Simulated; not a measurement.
**AsH₃O (singlet): one geometry, many settings**

Aim: run AsH₃O (singlet) at one geometry under a spread of methods and options, and see what each costs and gives.

Program: an electronic-structure code, Gaussian basis. Level of theory: the settings change from run to run. These are calculated values, not measurements.

16 further runs of the same task are left out: 5 for a known fault of the program, 4 that didn't finish, 7 set aside as unsound or not needed.

## Step 1: The system

The geometry is a PBE0/def2-TZVP stationary point (not a proven minimum). No spin-orbit coupling is included. The filled d shell of As may be among the frozen orbitals whatever the setting's name suggests; the logs give the count.

5 atoms, charge 0, spin multiplicity 1.

Atoms are counted from 1 here; the program's logs count them from 0.

Bond lengths: O1–As2 1.802 Å, O1–H3 0.960 Å, As2–H4 1.528 Å, As2–H5 1.528 Å. Angles: As2–O1–H3 107.7°, O1–As2–H4 95.9°, O1–As2–H5 95.9°, H4–As2–H5 91.3°.

## Step 2: MP2 on RHF/6-31G*

Input file in.yaml:

```yaml
crystal:
  periodic: [false, false, false]
  atoms:
    - {symbol: O, position_ang: [0.000000, 0.168214, 1.466234]}
    - {symbol: As, position_ang: [0.000000, -0.052729, -0.321929]}
    - {symbol: H, position_ang: [0.000000, -0.703437, 1.868656]}
    - {symbol: H, position_ang: [1.092352, 0.976364, -0.606637]}
    - {symbol: H, position_ang: [-1.092352, 0.976364, -0.606637]}
basis:
  gaussian: {orbitals: "6-31G*"}
magnetization: {spin_polarized: false}
correlation: {method: mp2, electrons: outside_noble_gas}
scf: {lower_state_search: full}
output: {forces: true}
```

Launch:

```
$ dft run in.yaml --threads 1 --pin off --events-out ev --progress --plain --max-ram 2393MiB
```

Output:

```text
Functional definition: HF
  name "HF"
  cite "Fock, Z. Phys. 61, 126 (1930) doi:10.1007/BF01340294"
  parent pbe
  exchange = exact_x
  correlation = 0
552 factors; integrals over basis functions are off by at most 6.0e-4 eV
mean field evaluation 1: about -62869.6979 eV, gradient 3.0e1 eV
mean field evaluation 2: about -62869.7145 eV, gradient 3.0e1 eV
mean field evaluation 4: about -62871.5736 eV, gradient 2.1e0 eV
mean field evaluation 8: about -62871.5929 eV, gradient 1.7e-4 eV
mean field -62871.59292830 eV, -2310.4884242189 hartree, gradient 3.4e-6 eV, S^2 0.000000; 0 other end points of the search recorded, 0 dependent functions left out
15 core orbitals not correlated: weight in the atoms' cores, before any rotation towards them, 0.999 or more for the frozen orbitals, at most 0.000 for the correlated occupied ones
reference -62871.59292830 eV, -2310.4884242189 hartree; 7, 7 occupied and 34, 34 virtual orbitals, 552 factors
second order -7.68760960 eV of doubles, -0.00000000 eV of singles
the calculation of the forces begins
Total energy: -62879.28053791 eV, -2310.7709386610 hartree
Atom 0 at     0.000000     0.168214     1.466234 Å, force     0.000000     0.574174     0.326339 eV/Å
Atom 1 at     0.000000    -0.052729    -0.321929 Å, force     0.000000     0.029964    -0.419975 eV/Å
Atom 2 at     0.000000    -0.703437     1.868656 Å, force    -0.000000    -0.573565     0.231865 eV/Å
Atom 3 at     1.092352     0.976364    -0.606637 Å, force     0.052849    -0.015286    -0.069114 eV/Å
Atom 4 at    -1.092352     0.976364    -0.606637 Å, force    -0.052849    -0.015286    -0.069114 eV/Å
Dipole moment:     0.000000    -0.217483    -0.107933 e Å
```

Run time: 3.2 s. Hardware: 1 thread of AMD EPYC, shared host.

## Step 3: MP2 on UHF/cc-pVDZ

in.yaml: that of step 2 with these lines changed.

```diff
@@ -9,6 +9,5 @@
 basis:
-  gaussian: {orbitals: "6-31G*"}
-magnetization: {spin_polarized: false}
+  gaussian: {orbitals: cc-pVDZ}
+magnetization: {spin_polarized: true, initial_magnetization: 0}
 correlation: {method: mp2, electrons: outside_noble_gas}
-scf: {lower_state_search: full}
 output: {forces: true}
```

The command is unchanged.

Output, shortened:

```text
Functional definition: HF
  name "HF"
  cite "Fock, Z. Phys. 61, 126 (1930) doi:10.1007/BF01340294"
  parent pbe
[...]
586 factors; integrals over basis functions are off by at most 1.4e-3 eV
[...]
mean field -62879.13265862 eV, -2310.7655041973 hartree, gradient 7.2e-7 eV, S^2 0.000000; 0 other end points of the search recorded, 0 dependent functions left out
15 core orbitals not correlated: weight in the atoms' cores, before any rotation towards them, 0.999 or more for the frozen orbitals, at most 0.001 for the correlated occupied ones
reference -62879.13265862 eV, -2310.7655041973 hartree; 7, 7 occupied and 34, 34 virtual orbitals, 586 factors
second order -8.33227648 eV of doubles, -0.00000000 eV of singles
[...]
Total energy: -62887.46493509 eV, -2311.0717097100 hartree
Atom 0 at     0.000000     0.168214     1.466234 Å, force     0.000000     0.442082     0.496658 eV/Å
Atom 1 at     0.000000    -0.052729    -0.321929 Å, force    -0.000000     0.105475    -0.458718 eV/Å
Atom 2 at     0.000000    -0.703437     1.868656 Å, force    -0.000000    -0.398035     0.065205 eV/Å
Atom 3 at     1.092352     0.976364    -0.606637 Å, force    -0.030380    -0.074761    -0.051573 eV/Å
Atom 4 at    -1.092352     0.976364    -0.606637 Å, force     0.030380    -0.074761    -0.051573 eV/Å
Dipole moment:     0.000000    -0.245258    -0.106510 e Å
```

Wall time 5.5 s (1 thread of AMD EPYC, shared host).

From the report: ⟨S²⟩ of the determinant 0.000 (pure singlet: 0.00).

## Step 4: BCCD(T) on RHF/cc-pVDZ

in.yaml: that of step 3 with these lines changed.

```diff
@@ -10,4 +10,4 @@
   gaussian: {orbitals: cc-pVDZ}
-magnetization: {spin_polarized: true, initial_magnetization: 0}
-correlation: {method: mp2, electrons: outside_noble_gas}
-output: {forces: true}
+magnetization: {spin_polarized: false}
+correlation: {method: bccd_t, electrons: outside_noble_gas}
+accuracy: high
```

Same command.

Output, shortened:

```text
Functional definition: HF
  name "HF"
  cite "Fock, Z. Phys. 61, 126 (1930) doi:10.1007/BF01340294"
  parent pbe
[...]
1216 factors; integrals over basis functions are off by at most 4.5e-9 eV
[...]
mean field -62879.13286290 eV, -2310.7655117046 hartree, gradient 4.2e-8 eV, S^2 0.000000; 0 other end points of the search recorded, 0 dependent functions left out
15 core orbitals not correlated: weight in the atoms' cores, before any rotation towards them, 0.999 or more for the frozen orbitals, at most 0.001 for the correlated occupied ones
reference -62879.13286290 eV, -2310.7655117046 hartree; 7, 7 occupied and 34, 34 virtual orbitals, 1216 factors
second order -8.33232257 eV of doubles, -0.00000000 eV of singles
cycle   1  -8.71734023 eV  change   -3.9e-1 eV  update   7.5e-2
[...]
cycle  21  -9.02344652 eV  change  -6.2e-10 eV  update  9.8e-10
perturbative correction -0.22293621 eV, -0.0081927545 hartree
Total energy: -62888.37924562 eV, -2311.1053100022 hartree
```

It took 8.5 s on 1 thread of AMD EPYC, shared host.

From the report: correlation -9.2464 eV; largest double amplitude 0.06.

## Step 5: MRCISD+Q(14,8)/STO-3G

in.yaml: that of step 4 with these lines changed.

```diff
@@ -9,5 +9,3 @@
 basis:
-  gaussian: {orbitals: cc-pVDZ}
-magnetization: {spin_polarized: false}
-correlation: {method: bccd_t, electrons: outside_noble_gas}
-accuracy: high
+  gaussian: {orbitals: STO-3G}
+correlation: {method: fic_mrcisd_q, electrons: outside_noble_gas, active_space: {window: {electrons: 14, orbitals: 8}}}
```

Launched as before.

Output, shortened:

```text
Functional definition: HF
  name "HF"
  cite "Fock, Z. Phys. 61, 126 (1930) doi:10.1007/BF01340294"
  parent pbe
[...]
295 factors; integrals over basis functions are off by at most 3.2e-5 eV
[...]
mean field -62173.77449385 eV, -2284.8440697512 hartree, gradient 1.9e-6 eV, S^2 0.000000; 0 other end points of the search recorded, 0 dependent functions left out
reference -62173.77449385 eV, -2284.8440697512 hartree; 22, 22 occupied and 4, 4 virtual orbitals, 295 factors
state -62174.43806675 eV, -2284.8684556054 hartree
contracted CI cycle   1: correlation 0.00000000 eV, 0.0000000000 hartree, residual 9.25e0 eV
contracted CI cycle   2: correlation -1.84909925 eV, -0.0679531441 hartree, residual 2.50e0 eV
contracted CI cycle   3: correlation -1.99386640 eV, -0.0732732386 hartree, residual 4.88e-1 eV
contracted CI cycle   4: correlation -1.99920343 eV, -0.0734693708 hartree, residual 1.02e-1 eV
contracted CI cycle   5: correlation -1.99943944 eV, -0.0734780443 hartree, residual 3.07e-2 eV
contracted CI cycle   6: correlation -1.99946091 eV, -0.0734788331 hartree, residual 6.89e-3 eV
contracted CI cycle   7: correlation -1.99946187 eV, -0.0734788683 hartree, residual 1.48e-3 eV
state -62174.43806675 eV, -2284.8684556054 hartree; corrected -62176.54357924 eV, -2284.9458317621 hartree
Total energy: -62176.54357924 eV, -2284.9458317621 hartree
```

Wall time 2.8 s (1 thread of AMD EPYC, shared host).

From the report: 40 determinants; active occupations 2.00, 2.00, 2.00, 2.00, 2.00, 2.00, 1.96, 0.04.

## Step 6: CCSD/def2-SVP

in.yaml: that of step 5 with these lines changed.

```diff
@@ -9,3 +9,6 @@
 basis:
-  gaussian: {orbitals: STO-3G}
-correlation: {method: fic_mrcisd_q, electrons: outside_noble_gas, active_space: {window: {electrons: 14, orbitals: 8}}}
+  gaussian: {orbitals: def2-SVP}
+magnetization: {spin_polarized: true, initial_magnetization: 0}
+hamiltonian: {xc: {name: PBE0}}
+correlation: {method: ccsd, electrons: outside_noble_gas}
+output: {forces: true}
```

The command is unchanged.

Output, shortened:

```text
Functional definition: PBE0
  name "PBE0"
  cite "Adamo & Barone, J. Chem. Phys. 110, 6158 (1999) doi:10.1063/1.478522"
  cite "Perdew, Burke & Ernzerhof, Phys. Rev. Lett. 77, 3865 (1996) doi:10.1103/PhysRevLett.77.3865"
  parent pbe
[...]
599 factors; integrals over basis functions are off by at most 1.0e-3 eV
[...]
mean field -62918.05721107 eV, -2312.1959551160 hartree, gradient 5.9e-6 eV, S^2 0.000000; 0 other end points of the search recorded, 0 dependent functions left out
15 core orbitals not correlated: weight in the atoms' cores, before any rotation towards them, 0.999 or more for the frozen orbitals, at most 0.001 for the correlated occupied ones
reference -62870.20087295 eV, -2310.4372671281 hartree; 7, 7 occupied and 39, 39 virtual orbitals, 599 factors
second order -8.69350540 eV of doubles, -0.23938588 eV of singles
cycle   1  -8.99915527 eV  change   -7.5e-2 eV  update   8.0e-2
[...]
cycle  11  -9.33243161 eV  change   -1.5e-6 eV  update   1.2e-6
[...]
Total energy: -62879.53330456 eV, -2310.7802276641 hartree
Atom 0 at     0.000000     0.168214     1.466234 Å, force    -0.000000     0.093307     0.182232 eV/Å
Atom 1 at     0.000000    -0.052729    -0.321929 Å, force     0.000000     0.213959    -0.176297 eV/Å
Atom 2 at     0.000000    -0.703437     1.868656 Å, force     0.000000    -0.141556     0.077522 eV/Å
Atom 3 at     1.092352     0.976364    -0.606637 Å, force    -0.030618    -0.082855    -0.041729 eV/Å
Atom 4 at    -1.092352     0.976364    -0.606637 Å, force     0.030618    -0.082855    -0.041729 eV/Å
Dipole moment:    -0.000000    -0.245856    -0.122653 e Å
```

Run time: 19 s. Hardware: 1 thread of AMD EPYC, shared host.

From the report: ⟨S²⟩ of the determinant 0.000 (pure singlet: 0.00); correlation -9.3324 eV; T1 0.011; largest double amplitude 0.06. The orbitals are Kohn-Sham ones, so correlation energy and T1 don't compare with those on Hartree-Fock orbitals.

## Step 7: BCCD on UHF/cc-pVDZ

in.yaml: that of step 6 with these lines changed.

```diff
@@ -9,6 +9,5 @@
 basis:
-  gaussian: {orbitals: def2-SVP}
+  gaussian: {orbitals: cc-pVDZ}
 magnetization: {spin_polarized: true, initial_magnetization: 0}
-hamiltonian: {xc: {name: PBE0}}
-correlation: {method: ccsd, electrons: outside_noble_gas}
+correlation: {method: bccd, electrons: outside_noble_gas}
 output: {forces: true}
```

Same command.

Output, shortened:

```text
Functional definition: HF
  name "HF"
  cite "Fock, Z. Phys. 61, 126 (1930) doi:10.1007/BF01340294"
  parent pbe
[...]
586 factors; integrals over basis functions are off by at most 1.4e-3 eV
[...]
mean field -62879.13265862 eV, -2310.7655041973 hartree, gradient 7.2e-7 eV, S^2 0.000000; 0 other end points of the search recorded, 0 dependent functions left out
15 core orbitals not correlated: weight in the atoms' cores, before any rotation towards them, 0.999 or more for the frozen orbitals, at most 0.001 for the correlated occupied ones
reference -62879.13265862 eV, -2310.7655041973 hartree; 7, 7 occupied and 34, 34 virtual orbitals, 586 factors
second order -8.33227648 eV of doubles, -0.00000000 eV of singles
cycle   1  -8.71733105 eV  change   -3.9e-1 eV  update   7.5e-2
[...]
cycle  12  -9.02343754 eV  change   -8.1e-7 eV  update   7.7e-7
[...]
Total energy: -62888.15609615 eV, -2311.0971094104 hartree
Atom 0 at     0.000000     0.168214     1.466234 Å, force     0.000000     0.312620     0.518307 eV/Å
Atom 1 at     0.000000    -0.052729    -0.321929 Å, force     0.000000    -0.032598    -0.470926 eV/Å
Atom 2 at     0.000000    -0.703437     1.868656 Å, force    -0.000000    -0.275481     0.064838 eV/Å
Atom 3 at     1.092352     0.976364    -0.606637 Å, force     0.049050    -0.002270    -0.056110 eV/Å
Atom 4 at    -1.092352     0.976364    -0.606637 Å, force    -0.049050    -0.002270    -0.056110 eV/Å
Dipole moment:    -0.000000    -0.252135    -0.121919 e Å
```

Run time: 15 s. Hardware: 1 thread of AMD EPYC, shared host.

From the report: ⟨S²⟩ of the determinant 0.000 (pure singlet: 0.00); correlation -9.0234 eV; largest double amplitude 0.06.

## Step 8: All runs side by side

Where basis and cores are those of an earlier RCCSDT(Q)/cc-pVDZ run (-62888.4182 eV), and the state is the same kind, the miss against it is given.

```
                           level         correlated  functions  energy (eV)  from RCCSDT(Q) (meV)   time
               MP2 on RHF/6-31G*  outside noble gas         56  -62879.2805                        3.2 s
              MP2 on UHF/cc-pVDZ  outside noble gas         56  -62887.4649                 953.3  5.5 s
          BCCD(T) on RHF/cc-pVDZ  outside noble gas         56  -62888.3792                  39.0  8.5 s
           MRCISD+Q(14,8)/STO-3G  outside noble gas         26  -62176.5436                        2.8 s
CCSD/def2-SVP (on PBE0 orbitals)  outside noble gas         61  -62879.5333                         19 s
             BCCD on UHF/cc-pVDZ  outside noble gas         56  -62888.1561                 262.1   15 s
```

## Step 9: What came out

| quantity | value |
| --- | --- |
| runs | 6 |
| quickest | MRCISD+Q(14,8)/STO-3G, 2.8 s |
| slowest | CCSD/def2-SVP (on PBE0 orbitals), 19 s |

Total energies in different bases, with other cores or another treatment of relativity can't be set against each other. CCSD/def2-SVP (on PBE0 orbitals) took 7 times as long as MRCISD+Q(14,8)/STO-3G; the jobs differ in more than the method. Among the correlated runs with a miss given, it spans +39 to +953 meV.
